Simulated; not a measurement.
# Molecular dynamics of Cd2H11N4Cl4, charge -1

Input:

```yaml
accuracy: low
crystal:
  lattice:
    - [4.358489, -4.218324, 0.0]
    - [4.358489, 4.218324, 0.0]
    - [-0.288204, 0.0, 8.175948]
  atoms:
    - { symbol: Cd, position: [0.002262, 0.997738, 0.0] }
    - { symbol: H, position: [0.803049, 0.602346, 0.397238] }
    - { symbol: H, position: [0.397654, 0.196951, 0.102762] }
    - { symbol: H, position: [0.735942, 0.638558, 0.0908875] }
    - { symbol: H, position: [0.225372, 0.405034, 0.0539935] }
    - { symbol: H, position: [0.361442, 0.264058, 0.4091125] }
    - { symbol: "N", position: [0.278989, 0.248499, 0.016917] }
    - { symbol: "N", position: [0.751501, 0.721011, 0.483083] }
    - { symbol: Cl, position: [0.773826, 0.226174, 0.25] }
    - { symbol: Cl, position: [0.226997, 0.773003, 0.25] }
    - { symbol: Cd, position: [0.002262, 0.997738, 0.5] }
    - { symbol: H, position: [0.803049, 0.602346, 0.897238] }
    - { symbol: H, position: [0.397654, 0.196951, 0.602762] }
    - { symbol: H, position: [0.735942, 0.638558, 0.5908875] }
    - { symbol: H, position: [0.225372, 0.405034, 0.5539935] }
    - { symbol: H, position: [0.361442, 0.264058, 0.9091125] }
    - { symbol: H, position: [0.594966, 0.774628, 0.9460065] }
    - { symbol: "N", position: [0.278989, 0.248499, 0.516917] }
    - { symbol: "N", position: [0.751501, 0.721011, 0.983083] }
    - { symbol: Cl, position: [0.773826, 0.226174, 0.75] }
    - { symbol: Cl, position: [0.226997, 0.773003, 0.75] }
total_charge: -1
basis:
  ecutwfc: 420.0
kpoints:
  mp_grid: { grid: [2, 2, 2] }
hamiltonian:
  xc: lda
scf:
  occupations: { method: fermi_dirac, width: 0.05 }
  lower_state_search: "off"
  convergence: { dr2_threshold: 0.01 }
  max_iter: 63
md:
  timestep: 0.75
  n_steps: 200
  ensemble: nve
  temperature: 1400.0
  initial_velocities: maxwell_boltzmann
  seed: 104706
```

Run as:

```bash
$ dft run input.yaml --threads 1 --pin off --max-ram 3072MiB --backend cpu --events-out ev --progress --plain --runs-dir out
```

It starts from an unrelaxed structure (largest force component 1.44 eV/Å).

Output, in part (step lines):

```
md step     0: t =     0.00 fs  T =  1400.0 K  F+E_penalty+E_count = -22086.91743555 eV  E_kin = 3.619280 eV  conserved = -22083.29815558 eV  (6 SCF iters)
md step     1: t =     0.75 fs  T =  1362.1 K  F+E_penalty+E_count = -22086.80882629 eV  E_kin = 3.521403 eV  conserved = -22083.28742297 eV  (2 SCF iters)
md step     2: t =     1.50 fs  T =  1274.5 K  F+E_penalty+E_count = -22086.56987404 eV  E_kin = 3.294846 eV  conserved = -22083.27502757 eV  (3 SCF iters)
md step     3: t =     2.25 fs  T =  1196.0 K  F+E_penalty+E_count = -22086.35896067 eV  E_kin = 3.091936 eV  conserved = -22083.26702481 eV  (2 SCF iters)
md step     4: t =     3.00 fs  T =  1171.0 K  F+E_penalty+E_count = -22086.29277544 eV  E_kin = 3.027349 eV  conserved = -22083.26542662 eV  (2 SCF iters)
md step     5: t =     3.75 fs  T =  1203.2 K  F+E_penalty+E_count = -22086.38067682 eV  E_kin = 3.110452 eV  conserved = -22083.27022512 eV  (2 SCF iters)
md step     6: t =     4.50 fs  T =  1260.2 K  F+E_penalty+E_count = -22086.53427504 eV  E_kin = 3.257794 eV  conserved = -22083.27648095 eV  (2 SCF iters)
md step     7: t =     5.25 fs  T =  1295.9 K  F+E_penalty+E_count = -22086.63199082 eV  E_kin = 3.350096 eV  conserved = -22083.28189478 eV  (2 SCF iters)
[... lines left out ...]
md step   199: t =   149.25 fs  T =   847.0 K  F+E_penalty+E_count = -22085.33160706 eV  E_kin = 2.189688 eV  conserved = -22083.14191922 eV  (2 SCF iters)
md step   200: t =   150.00 fs  T =   878.2 K  F+E_penalty+E_count = -22085.41118828 eV  E_kin = 2.270254 eV  conserved = -22083.14093436 eV  (3 SCF iters)
```

The steps, from the saved trajectory:

| time (fs) | T (K) | potential energy less start (eV) | conserved less start (meV/atom) |
| --- | --- | --- | --- |
| 0.0 | 1400 | 0.000 | 0.00 |
| 4.5 | 1260 | 0.383 | 1.03 |
| 9.0 | 1259 | 0.386 | 0.98 |
| 13.5 | 1102 | 0.811 | 1.99 |
| 18.0 | 1055 | 0.953 | 2.90 |
| 22.5 | 1073 | 0.908 | 2.95 |
| 27.0 | 1070 | 0.913 | 2.81 |
| 31.5 | 1084 | 0.882 | 3.16 |
| 36.0 | 1059 | 0.936 | 2.60 |
| 40.5 | 1046 | 0.980 | 3.09 |
| 45.0 | 891 | 1.392 | 3.66 |
| 49.5 | 812 | 1.593 | 3.46 |
| 54.0 | 752 | 1.762 | 4.09 |
| 58.5 | 741 | 1.791 | 4.22 |
| 63.0 | 821 | 1.590 | 4.44 |
| 67.5 | 910 | 1.367 | 4.82 |
| 72.0 | 950 | 1.266 | 4.97 |
| 76.5 | 1036 | 1.047 | 5.01 |
| 81.0 | 1057 | 0.997 | 5.30 |
| 85.5 | 1079 | 0.940 | 5.24 |
| 90.0 | 1241 | 0.514 | 4.94 |
| 94.5 | 1105 | 0.877 | 5.42 |
| 99.0 | 1195 | 0.633 | 4.87 |
| 103.5 | 1115 | 0.849 | 5.34 |
| 108.0 | 1057 | 1.010 | 5.84 |
| 112.5 | 1017 | 1.112 | 5.82 |
| 117.0 | 859 | 1.533 | 6.41 |
| 121.5 | 873 | 1.508 | 6.92 |
| 126.0 | 823 | 1.635 | 6.77 |
| 130.5 | 992 | 1.182 | 6.06 |
| 135.0 | 945 | 1.317 | 6.67 |
| 139.5 | 887 | 1.470 | 6.84 |
| 144.0 | 852 | 1.557 | 6.63 |
| 148.5 | 788 | 1.740 | 7.56 |

All steps were run. The conserved energy wandered by up to 8.0 meV per atom (net 7.5 meV per atom), which is poor conservation. A run of 0.15 ps of so small a system gives no equilibrium averages. The SCF threshold is loose, so the forces are noisy. Limits of this set-up: low accuracy level, charged cell in a uniform background, uncorrected.

Mean squared displacements from the first frame to the last, about the centre of mass: Cd 0.51 Å², H 3.18 Å², N 0.63 Å², Cl 0.43 Å².

Last frame:

```xyz
21
Lattice="4.3585 -4.2183 0.0000 4.3585 4.2183 0.0000 -0.2882 0.0000 8.1759" Properties=species:S:1:pos:R:3
Cd 4.175 4.727 0.040
H 6.411 -0.577 5.271
H 2.155 -0.507 -0.993
H 5.796 0.218 -0.258
H 2.207 -0.195 0.644
H 2.705 0.177 3.898
N 1.868 0.250 -0.257
N 6.669 -0.582 4.293
Cl 4.433 -2.404 2.350
Cl 4.383 2.174 1.760
Cd 4.413 3.459 3.733
H 5.728 1.351 9.174
H 2.746 -1.405 3.104
H 6.129 0.135 3.671
H 2.757 -1.329 4.612
H 2.225 1.021 7.557
H 6.326 -0.064 9.280
N 2.334 -0.803 3.861
N 6.202 0.674 8.580
Cl 3.862 -1.339 6.573
Cl 4.033 2.165 6.605
```

Time of the run: 12 min on 1 thread of Arm Neoverse V1, on a shared host, peak memory 0.6 GiB.
